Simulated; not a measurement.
**GeNHO (singlet): PBE, r2SCAN, PBE0, B3LYP, r2SCAN0, wB97M-V, B2PLYP, RKS PBE0 over vertical spin and charge gaps and displaced geometries, cc-pVDZ**

Aim: run GeNHO (singlet) with these functionals over vertical spin and charge gaps and displaced geometries, and hold them against the top wave-function level at the same points.

The runs use an electronic-structure code, Gaussian basis; cc-pVDZ, all electrons in the functionals, frozen cores in the correlation of double hybrids and RPA.

Plan: PBE, r2SCAN, PBE0, B3LYP, r2SCAN0, wB97M-V, B2PLYP, RKS PBE0, at charge 0, singlet; charge 1, doublet; displaced geometry v1; displaced geometry v2 (not every functional at every point).

13 further runs of the same task are left out: 6 that didn't finish, 7 set aside as unsound or not needed.

### 1 What is computed

The geometry is a PBE0/def2-TZVP stationary point (not a proven minimum). No spin-orbit coupling is included. The filled d shell of Ge may be among the frozen orbitals whatever the setting's name suggests; the logs give the count.

4 atoms, charge 0, spin multiplicity 1.

Atoms are counted from 1 here; the program's logs count them from 0.

Bond lengths: N1–Ge2 1.636 Å, Ge2–O3 1.748 Å, O3–H4 0.964 Å. Angles: N1–Ge2–O3 175.4°, Ge2–O3–H4 113.0°.

As a file:

```xyz
4
GeHNO
N     0.0000   -0.1601    2.2092
Ge    0.0000   -0.1477    0.5729
O     0.0000   -0.2749   -1.1705
H     0.0000    0.5827   -1.6115
```

No dispersion term is added; wB97M-V holds VV10 nonlocal correlation. B3LYP takes the VWN-RPA correlation.

The geometry shown and the zero of energy belong to the point charge 0, singlet. The yardstick, UCCSD(T), and other wave-function levels (R restricted, U unrestricted, valence and pair active spaces) come from earlier runs.

### 2 PBE, charge 0, singlet

in.yaml reads:

```yaml
crystal:
  periodic: [false, false, false]
  atoms:
    - {symbol: N, position_ang: [-0.000007, -0.160100, 2.209162]}
    - {symbol: Ge, position_ang: [0.000015, -0.147689, 0.572922]}
    - {symbol: O, position_ang: [-0.000001, -0.274884, -1.170536]}
    - {symbol: H, position_ang: [-0.000007, 0.582674, -1.611548]}
basis:
  gaussian: {orbitals: cc-pVDZ}
magnetization: {spin_polarized: true, initial_magnetization: 0}
hamiltonian: {xc: {name: PBE}}
output: {orbitals: {seedname: orbitals}}
```

Command:

```
> dft run in.yaml --threads 1 --pin off --events-out ev --progress --plain --max-ram 2393MiB
```

Output, shortened:

```text
Functional definition: PBE
  name "PBE"
  cite "Perdew, Burke & Ernzerhof, Phys. Rev. Lett. 77, 3865 (1996) doi:10.1103/PhysRevLett.77.3865"
  parent pbe
[...]
766 factors; their error is unknown
[...]
mean field -60055.55068716 eV, -2207.0007806387 hartree, gradient 3.0e-5 eV, S^2 0.000000; 0 other end points of the search recorded, 0 dependent functions left out
reference -60055.55071251 eV, -2207.0007815705 hartree; 24, 24 occupied and 36, 36 virtual orbitals, 766 factors
Total energy: -60055.55071251 eV, -2207.0007815705 hartree
```

Run time: 1.9 s. Hardware: 1 thread of Arm Neoverse V1, shared host.

From the report: ⟨S²⟩ of the determinant 0.000 (pure singlet: 0.00).

### 3 PBE, charge 1, doublet

Edit in.yaml of step 2 so:

```diff
@@ -9,3 +9,4 @@
   gaussian: {orbitals: cc-pVDZ}
-magnetization: {spin_polarized: true, initial_magnetization: 0}
+total_charge: 1
+magnetization: {spin_polarized: true, initial_magnetization: 1}
 hamiltonian: {xc: {name: PBE}}
```

The command is unchanged.

Output, shortened:

```text
Functional definition: PBE
  name "PBE"
  cite "Perdew, Burke & Ernzerhof, Phys. Rev. Lett. 77, 3865 (1996) doi:10.1103/PhysRevLett.77.3865"
  parent pbe
[...]
766 factors; their error is unknown
[...]
mean field -60046.01330286 eV, -2206.6502882303 hartree, gradient 8.9e-6 eV, S^2 0.757107; 3 other end points of the search recorded, 0 dependent functions left out
reference -60046.01332853 eV, -2206.6502891737 hartree; 24, 23 occupied and 36, 37 virtual orbitals, 766 factors
Total energy: -60046.01332853 eV, -2206.6502891737 hartree
```

Wall time 3.6 s (1 thread of Arm Neoverse V1, shared host).

From the report: ⟨S²⟩ of the determinant 0.757 (pure doublet: 0.75).

From charge 0, singlet: +219.9 kcal/mol.

### 4 PBE, displaced geometry v1

in.yaml reads:

```yaml
crystal:
  periodic: [false, false, false]
  atoms:
    - {symbol: N, position_ang: [0.002330, -0.161945, 2.231383]}
    - {symbol: Ge, position_ang: [0.001519, -0.165676, 0.583990]}
    - {symbol: O, position_ang: [0.049467, -0.233561, -1.202081]}
    - {symbol: H, position_ang: [-0.053316, 0.561182, -1.613291]}
basis:
  gaussian: {orbitals: cc-pVDZ}
magnetization: {spin_polarized: true, initial_magnetization: 0}
hamiltonian: {xc: {name: PBE}}
output: {orbitals: {seedname: orbitals}}
```

Launched as before.

Output, shortened:

```text
Functional definition: PBE
  name "PBE"
  cite "Perdew, Burke & Ernzerhof, Phys. Rev. Lett. 77, 3865 (1996) doi:10.1103/PhysRevLett.77.3865"
  parent pbe
[...]
766 factors; their error is unknown
[...]
mean field -60055.40483507 eV, -2206.9954206734 hartree, gradient 1.9e-5 eV, S^2 0.000000; 0 other end points of the search recorded, 0 dependent functions left out
reference -60055.40486052 eV, -2206.9954216087 hartree; 24, 24 occupied and 36, 36 virtual orbitals, 766 factors
Total energy: -60055.40486052 eV, -2206.9954216087 hartree
```

It took 1.7 s on 1 thread of Arm Neoverse V1, shared host.

From the report: ⟨S²⟩ of the determinant 0.000 (pure singlet: 0.00).

From charge 0, singlet: +3.4 kcal/mol.

### 5 PBE, displaced geometry v2

in.yaml reads:

```yaml
crystal:
  periodic: [false, false, false]
  atoms:
    - {symbol: N, position_ang: [0.129199, 0.000412, 1.696625]}
    - {symbol: Ge, position_ang: [-0.035654, 0.021197, 0.071979]}
    - {symbol: O, position_ang: [0.040951, -0.138422, -1.679659]}
    - {symbol: H, position_ang: [0.124053, 0.663867, -2.102457]}
basis:
  gaussian: {orbitals: cc-pVDZ}
magnetization: {spin_polarized: true, initial_magnetization: 0}
hamiltonian: {xc: {name: PBE}}
output: {orbitals: {seedname: orbitals}}
```

The command is unchanged.

Output, shortened:

```text
Functional definition: PBE
  name "PBE"
  cite "Perdew, Burke & Ernzerhof, Phys. Rev. Lett. 77, 3865 (1996) doi:10.1103/PhysRevLett.77.3865"
  parent pbe
[...]
766 factors; their error is unknown
[...]
mean field -60055.41552633 eV, -2206.9958135700 hartree, gradient 5.8e-5 eV, S^2 0.000000; 1 other end points of the search recorded, 0 dependent functions left out
reference -60055.41555140 eV, -2206.9958144911 hartree; 24, 24 occupied and 36, 36 virtual orbitals, 766 factors
Total energy: -60055.41555140 eV, -2206.9958144911 hartree
```

Run time: 2 s. Hardware: 1 thread of Arm Neoverse V1, shared host.

From the report: ⟨S²⟩ of the determinant 0.000 (pure singlet: 0.00).

From charge 0, singlet: +3.1 kcal/mol.

### 6 r2SCAN, charge 0, singlet

in.yaml reads:

```yaml
crystal:
  periodic: [false, false, false]
  atoms:
    - {symbol: N, position_ang: [-0.000007, -0.160100, 2.209162]}
    - {symbol: Ge, position_ang: [0.000015, -0.147689, 0.572922]}
    - {symbol: O, position_ang: [-0.000001, -0.274884, -1.170536]}
    - {symbol: H, position_ang: [-0.000007, 0.582674, -1.611548]}
basis:
  gaussian: {orbitals: cc-pVDZ}
magnetization: {spin_polarized: true, initial_magnetization: 0}
hamiltonian: {xc: {name: r2SCAN}}
```

Launched as before.

Output, shortened:

```text
Functional definition: r2SCAN
  name "r2SCAN"
  cite "Furness, Kaplan, Ning, Perdew & Sun, J. Phys. Chem. Lett. 11, 8208 (2020) doi:10.1021/acs.jpclett.0c02405"
  cite "Furness, Kaplan, Ning, Perdew & Sun, J. Phys. Chem. Lett. 11, 9248 (2020) doi:10.1021/acs.jpclett.0c03077"
  parent r2scan
[...]
766 factors; their error is unknown
[...]
mean field -60065.55025719 eV, -2207.3682580594 hartree, gradient 2.4e-5 eV, S^2 0.000000; 2 other end points of the search recorded, 0 dependent functions left out
reference -60065.55026579 eV, -2207.3682583754 hartree; 24, 24 occupied and 36, 36 virtual orbitals, 766 factors
Total energy: -60065.55026579 eV, -2207.3682583754 hartree
```

Run time: 6.5 s. Hardware: 1 thread of Arm Neoverse V1, shared host.

From the report: ⟨S²⟩ of the determinant 0.000 (pure singlet: 0.00).

### 7 r2SCAN, charge 1, doublet

Edit in.yaml of step 6 so:

```diff
@@ -9,3 +9,5 @@
   gaussian: {orbitals: cc-pVDZ}
-magnetization: {spin_polarized: true, initial_magnetization: 0}
+total_charge: 1
+magnetization: {spin_polarized: true, initial_magnetization: 1}
 hamiltonian: {xc: {name: r2SCAN}}
+output: {forces: true}
```

Launched as before.

Output:

```text
Functional definition: r2SCAN
  name "r2SCAN"
  cite "Furness, Kaplan, Ning, Perdew & Sun, J. Phys. Chem. Lett. 11, 8208 (2020) doi:10.1021/acs.jpclett.0c02405"
  cite "Furness, Kaplan, Ning, Perdew & Sun, J. Phys. Chem. Lett. 11, 9248 (2020) doi:10.1021/acs.jpclett.0c03077"
  parent r2scan
  parameter k0 = 0.174
  parameter k1 = 0.065
  parameter a1 = 4.9479
  exchange = r2scan_x(k0 = k0, k1 = k1, a1 = a1)
  correlation = r2scan_c
766 factors; their error is unknown
mean field evaluation 1: about -60034.9893 eV, gradient 7.1e1 eV
mean field evaluation 2: about -59952.0692 eV, gradient 1.3e2 eV
mean field evaluation 4: about -60055.6443 eV, gradient 9.4e0 eV
mean field evaluation 8: about -60056.0695 eV, gradient 1.7e-1 eV
mean field evaluation 16: about -60056.0484 eV, gradient 2.6e-3 eV
mean field evaluation 32: about -60055.9867 eV, gradient 1.9e-1 eV
mean field -60056.04840140 eV, -2207.0190712999 hartree, gradient 6.0e-6 eV, S^2 0.763889; 3 other end points of the search recorded, 0 dependent functions left out
the calculation of the forces begins
reference -60056.04841024 eV, -2207.0190716247 hartree; 24, 23 occupied and 36, 37 virtual orbitals, 766 factors
Total energy: -60056.04841024 eV, -2207.0190716247 hartree
Atom 0 at    -0.000007    -0.160100     2.209162 Å, force    -0.000041    -0.075759     3.973106 eV/Å
Atom 1 at     0.000015    -0.147689     0.572922 Å, force     0.000023     0.009998    -4.843184 eV/Å
Atom 2 at    -0.000001    -0.274884    -1.170536 Å, force     0.000022    -0.862275     1.439026 eV/Å
Atom 3 at    -0.000007     0.582674    -1.611548 Å, force    -0.000004     0.928036    -0.568948 eV/Å
Dipole moment:     0.000008     0.316998    -0.454191 e Å
```

Wall time 18 s (1 thread of Arm Neoverse V1, shared host).

From the report: ⟨S²⟩ of the determinant 0.764 (pure doublet: 0.75).

From charge 0, singlet: +219.1 kcal/mol.

### 8 r2SCAN, displaced geometry v1

in.yaml reads:

```yaml
crystal:
  periodic: [false, false, false]
  atoms:
    - {symbol: N, position_ang: [0.002330, -0.161945, 2.231383]}
    - {symbol: Ge, position_ang: [0.001519, -0.165676, 0.583990]}
    - {symbol: O, position_ang: [0.049467, -0.233561, -1.202081]}
    - {symbol: H, position_ang: [-0.053316, 0.561182, -1.613291]}
basis:
  gaussian: {orbitals: cc-pVDZ}
magnetization: {spin_polarized: true, initial_magnetization: 0}
hamiltonian: {xc: {name: r2SCAN}}
```

Launched as before.

Output, shortened:

```text
Functional definition: r2SCAN
  name "r2SCAN"
  cite "Furness, Kaplan, Ning, Perdew & Sun, J. Phys. Chem. Lett. 11, 8208 (2020) doi:10.1021/acs.jpclett.0c02405"
  cite "Furness, Kaplan, Ning, Perdew & Sun, J. Phys. Chem. Lett. 11, 9248 (2020) doi:10.1021/acs.jpclett.0c03077"
  parent r2scan
[...]
766 factors; their error is unknown
[...]
mean field -60065.40333916 eV, -2207.3628589215 hartree, gradient 6.1e-6 eV, S^2 0.000000; 3 other end points of the search recorded, 0 dependent functions left out
reference -60065.40334772 eV, -2207.3628592360 hartree; 24, 24 occupied and 36, 36 virtual orbitals, 766 factors
Total energy: -60065.40334772 eV, -2207.3628592360 hartree
```

Run time: 7 s. Hardware: 1 thread of Arm Neoverse V1, shared host.

From the report: ⟨S²⟩ of the determinant 0.000 (pure singlet: 0.00).

From charge 0, singlet: +3.4 kcal/mol.

### 9 r2SCAN, displaced geometry v2

in.yaml reads:

```yaml
crystal:
  periodic: [false, false, false]
  atoms:
    - {symbol: N, position_ang: [0.129199, 0.000412, 1.696625]}
    - {symbol: Ge, position_ang: [-0.035654, 0.021197, 0.071979]}
    - {symbol: O, position_ang: [0.040951, -0.138422, -1.679659]}
    - {symbol: H, position_ang: [0.124053, 0.663867, -2.102457]}
basis:
  gaussian: {orbitals: cc-pVDZ}
magnetization: {spin_polarized: true, initial_magnetization: 0}
hamiltonian: {xc: {name: r2SCAN}}
```

Launched as before.

Output, shortened:

```text
Functional definition: r2SCAN
  name "r2SCAN"
  cite "Furness, Kaplan, Ning, Perdew & Sun, J. Phys. Chem. Lett. 11, 8208 (2020) doi:10.1021/acs.jpclett.0c02405"
  cite "Furness, Kaplan, Ning, Perdew & Sun, J. Phys. Chem. Lett. 11, 9248 (2020) doi:10.1021/acs.jpclett.0c03077"
  parent r2scan
[...]
766 factors; their error is unknown
[...]
mean field -60065.43335273 eV, -2207.3639618999 hartree, gradient 1.6e-5 eV, S^2 0.000000; 3 other end points of the search recorded, 0 dependent functions left out
reference -60065.43336135 eV, -2207.3639622166 hartree; 24, 24 occupied and 36, 36 virtual orbitals, 766 factors
Total energy: -60065.43336135 eV, -2207.3639622166 hartree
```

It took 7 s on 1 thread of Arm Neoverse V1, shared host.

From the report: ⟨S²⟩ of the determinant 0.000 (pure singlet: 0.00).

From charge 0, singlet: +2.7 kcal/mol.

### 10 PBE0, charge 0, singlet

in.yaml reads:

```yaml
crystal:
  periodic: [false, false, false]
  atoms:
    - {symbol: N, position_ang: [-0.000007, -0.160100, 2.209162]}
    - {symbol: Ge, position_ang: [0.000015, -0.147689, 0.572922]}
    - {symbol: O, position_ang: [-0.000001, -0.274884, -1.170536]}
    - {symbol: H, position_ang: [-0.000007, 0.582674, -1.611548]}
basis:
  gaussian: {orbitals: cc-pVDZ}
magnetization: {spin_polarized: true, initial_magnetization: 0}
hamiltonian: {xc: {name: PBE0}}
output: {orbitals: {seedname: orbitals}}
```

The command is unchanged.

Output, shortened:

```text
Functional definition: PBE0
  name "PBE0"
  cite "Adamo & Barone, J. Chem. Phys. 110, 6158 (1999) doi:10.1063/1.478522"
  cite "Perdew, Burke & Ernzerhof, Phys. Rev. Lett. 77, 3865 (1996) doi:10.1103/PhysRevLett.77.3865"
  parent pbe
[...]
636 factors; integrals over basis functions are off by at most 1.2e-3 eV
[...]
mean field -60056.37011221 eV, -2207.0308939540 hartree, gradient 3.9e-5 eV, S^2 0.000000; 3 other end points of the search recorded, 0 dependent functions left out
reference -60056.37013133 eV, -2207.0308946567 hartree; 24, 24 occupied and 36, 36 virtual orbitals, 636 factors
Total energy: -60056.37013133 eV, -2207.0308946567 hartree
```

Wall time 3.9 s (1 thread of Arm Neoverse V1, shared host).

From the report: ⟨S²⟩ of the determinant 0.000 (pure singlet: 0.00).

Orbitals, density, ELF and potential are computed afterwards from the orbital file.

Frontier orbitals at PBE0/cc-pVDZ (alpha spin), with the share of their density that lies nearest to each atom:

```csv
orbital,energy (eV),lies on
HOMO,-7.21,N1 71 %; Ge2 23 %
LUMO,-2.53,Ge2 39 %; N1 33 %; O3 19 %
```

ELF in a plane through or near 4 of the atoms.

Ten even steps from ' ' (0.00) to '@' (0.98):
```
                                                        
                                                        
                              ..                        
                          ..::--::....                  
                          ::==**++==------::..          
              --++--..    --++**##++==++++++--..        
            ==##%%##++..  --==++********####++--        
            ++##@@@@%%--::::::::--++##%%%%%%##==..      
            ++##@@@@@@++--::::--::==##****%%%%**..      
            ==##@@@@%%##++::==##**::**==++**%%**::      
            ..--####====##..==**##..****==%%%%**..      
              ::####++--##..::++==--**##%%%%##++..      
              ::##%%%%####::......==**######++--        
              ::##%%%%##++::..::==********++--::        
              ..++####++--....--++****==----..          
                --====::..    --++++==--::..            
                              ..::::....                
                                ..                      
                                                        
                                                        
```
The map spans 9.6 Å across and 6.0 Å up, centred on the molecule. Atoms in the plane (x, y in Å): N1 (2.2, 0.1), Ge2 (0.6, -0.1), O3 (-1.1, -0.4), H4 (-1.7, 0.4).

log10 of the density (e/Å³) in the same plane.

Ten even steps from ' ' (-4.0) to '@' (2.2):
```
                            ......                      
                        ................                
                      ....::::::::::::::....            
                  ......::::::------::::::::....        
            ....::::::::------==========------::..      
            ::::----------==================----::..    
          ..::--============++++++++++++++++==--::..    
          ..--==++++++++==++++++++++++******++==--::    
        ..::--==******++++++**##********##**++==--::    
        ..::==++************##%%%%****##%%##++==--::    
        ..::--==**######****%%@@%%****####**++==--::    
          ::--==**##%%####**##%%##**********++==--::    
          ..--==++**####**++******++++++++++====::::    
          ..--==++******++++++++++++++++======--::..    
            ::--==++++++++==================--::..      
            ..::--========----======--------::::        
              ..::::----::::::------::::::::..          
                ..........::::::::::::::....            
                      ..................                
                            ........                    
```
The map spans 9.6 Å across and 6.0 Å up, centred on the molecule. Atoms in the plane (x, y in Å): N1 (2.2, 0.1), Ge2 (0.6, -0.1), O3 (-1.1, -0.4), H4 (-1.7, 0.4).

On the surface of density 0.002 e/bohr³ the electrostatic potential runs from -1.59 V near N1 to 3.34 V near H4.

### 11 PBE0, charge 1, doublet

Edit in.yaml of step 10 so:

```diff
@@ -9,4 +9,5 @@
   gaussian: {orbitals: cc-pVDZ}
-magnetization: {spin_polarized: true, initial_magnetization: 0}
+total_charge: 1
+magnetization: {spin_polarized: true, initial_magnetization: 1}
 hamiltonian: {xc: {name: PBE0}}
-output: {orbitals: {seedname: orbitals}}
+output: {forces: true, orbitals: {seedname: orbitals}}
```

Same command.

Output:

```text
Functional definition: PBE0
  name "PBE0"
  cite "Adamo & Barone, J. Chem. Phys. 110, 6158 (1999) doi:10.1063/1.478522"
  cite "Perdew, Burke & Ernzerhof, Phys. Rev. Lett. 77, 3865 (1996) doi:10.1103/PhysRevLett.77.3865"
  parent pbe
  parameter a = 0.25
  parameter kappa = 0.804
  parameter beta = 0.06672455060314922
  exchange = (1 - a)*pbe_x(kappa = kappa, mu = beta*pi^2/3) + a*exact_x
  correlation = pbe_c(beta = beta)
636 factors; integrals over basis functions are off by at most 1.2e-3 eV
mean field evaluation 1: about -60029.8174 eV, gradient 6.5e1 eV
mean field evaluation 2: about -59975.0498 eV, gradient 1.2e2 eV
mean field evaluation 4: about -60046.8318 eV, gradient 4.0e0 eV
mean field evaluation 8: about -60046.9693 eV, gradient 4.8e-1 eV
mean field evaluation 16: about -60046.9713 eV, gradient 1.9e-3 eV
mean field evaluation 32: about -60046.9713 eV, gradient 6.0e-5 eV
mean field -60046.97126665 eV, -2206.6854927503 hartree, gradient 3.3e-6 eV, S^2 0.761977; 2 other end points of the search recorded, 0 dependent functions left out
the calculation of the forces begins
reference -60046.97128580 eV, -2206.6854934540 hartree; 24, 23 occupied and 36, 37 virtual orbitals, 636 factors
Total energy: -60046.97128580 eV, -2206.6854934540 hartree
Atom 0 at    -0.000007    -0.160100     2.209162 Å, force    -0.000038    -0.057272     3.880008 eV/Å
Atom 1 at     0.000015    -0.147689     0.572922 Å, force     0.000015    -0.055639    -4.993591 eV/Å
Atom 2 at    -0.000001    -0.274884    -1.170536 Å, force     0.000026    -0.646254     1.621503 eV/Å
Atom 3 at    -0.000007     0.582674    -1.611548 Å, force    -0.000003     0.759165    -0.507920 eV/Å
Dipole moment:     0.000010     0.325227    -0.456247 e Å
```

Run time: 7.5 s. Hardware: 1 thread of Arm Neoverse V1, shared host.

From the report: ⟨S²⟩ of the determinant 0.762 (pure doublet: 0.75).

From charge 0, singlet: +216.7 kcal/mol.

### 12 PBE0, displaced geometry v1

in.yaml reads:

```yaml
crystal:
  periodic: [false, false, false]
  atoms:
    - {symbol: N, position_ang: [0.002330, -0.161945, 2.231383]}
    - {symbol: Ge, position_ang: [0.001519, -0.165676, 0.583990]}
    - {symbol: O, position_ang: [0.049467, -0.233561, -1.202081]}
    - {symbol: H, position_ang: [-0.053316, 0.561182, -1.613291]}
basis:
  gaussian: {orbitals: cc-pVDZ}
magnetization: {spin_polarized: true, initial_magnetization: 0}
hamiltonian: {xc: {name: PBE0}}
output: {orbitals: {seedname: orbitals}}
```

The command is unchanged.

Output, shortened:

```text
Functional definition: PBE0
  name "PBE0"
  cite "Adamo & Barone, J. Chem. Phys. 110, 6158 (1999) doi:10.1063/1.478522"
  cite "Perdew, Burke & Ernzerhof, Phys. Rev. Lett. 77, 3865 (1996) doi:10.1103/PhysRevLett.77.3865"
  parent pbe
[...]
636 factors; integrals over basis functions are off by at most 1.2e-3 eV
[...]
mean field -60056.22420482 eV, -2207.0255319562 hartree, gradient 1.3e-5 eV, S^2 0.000000; 3 other end points of the search recorded, 0 dependent functions left out
reference -60056.22422404 eV, -2207.0255326626 hartree; 24, 24 occupied and 36, 36 virtual orbitals, 636 factors
Total energy: -60056.22422404 eV, -2207.0255326626 hartree
```

Run time: 4.1 s. Hardware: 1 thread of Arm Neoverse V1, shared host.

From the report: ⟨S²⟩ of the determinant 0.000 (pure singlet: 0.00).

From charge 0, singlet: +3.4 kcal/mol.

### 13 PBE0, displaced geometry v2

in.yaml reads:

```yaml
crystal:
  periodic: [false, false, false]
  atoms:
    - {symbol: N, position_ang: [0.129199, 0.000412, 1.696625]}
    - {symbol: Ge, position_ang: [-0.035654, 0.021197, 0.071979]}
    - {symbol: O, position_ang: [0.040951, -0.138422, -1.679659]}
    - {symbol: H, position_ang: [0.124053, 0.663867, -2.102457]}
basis:
  gaussian: {orbitals: cc-pVDZ}
magnetization: {spin_polarized: true, initial_magnetization: 0}
hamiltonian: {xc: {name: PBE0}}
output: {orbitals: {seedname: orbitals}}
```

Same command.

Output, shortened:

```text
Functional definition: PBE0
  name "PBE0"
  cite "Adamo & Barone, J. Chem. Phys. 110, 6158 (1999) doi:10.1063/1.478522"
  cite "Perdew, Burke & Ernzerhof, Phys. Rev. Lett. 77, 3865 (1996) doi:10.1103/PhysRevLett.77.3865"
  parent pbe
[...]
636 factors; integrals over basis functions are off by at most 1.2e-3 eV
[...]
mean field -60056.26107376 eV, -2207.0268868649 hartree, gradient 9.4e-6 eV, S^2 0.000000; 3 other end points of the search recorded, 0 dependent functions left out
reference -60056.26109270 eV, -2207.0268875610 hartree; 24, 24 occupied and 36, 36 virtual orbitals, 636 factors
Total energy: -60056.26109270 eV, -2207.0268875610 hartree
```

Run time: 4.2 s. Hardware: 1 thread of Arm Neoverse V1, shared host.

From the report: ⟨S²⟩ of the determinant 0.000 (pure singlet: 0.00).

From charge 0, singlet: +2.5 kcal/mol.

[end of part 1 of 3]
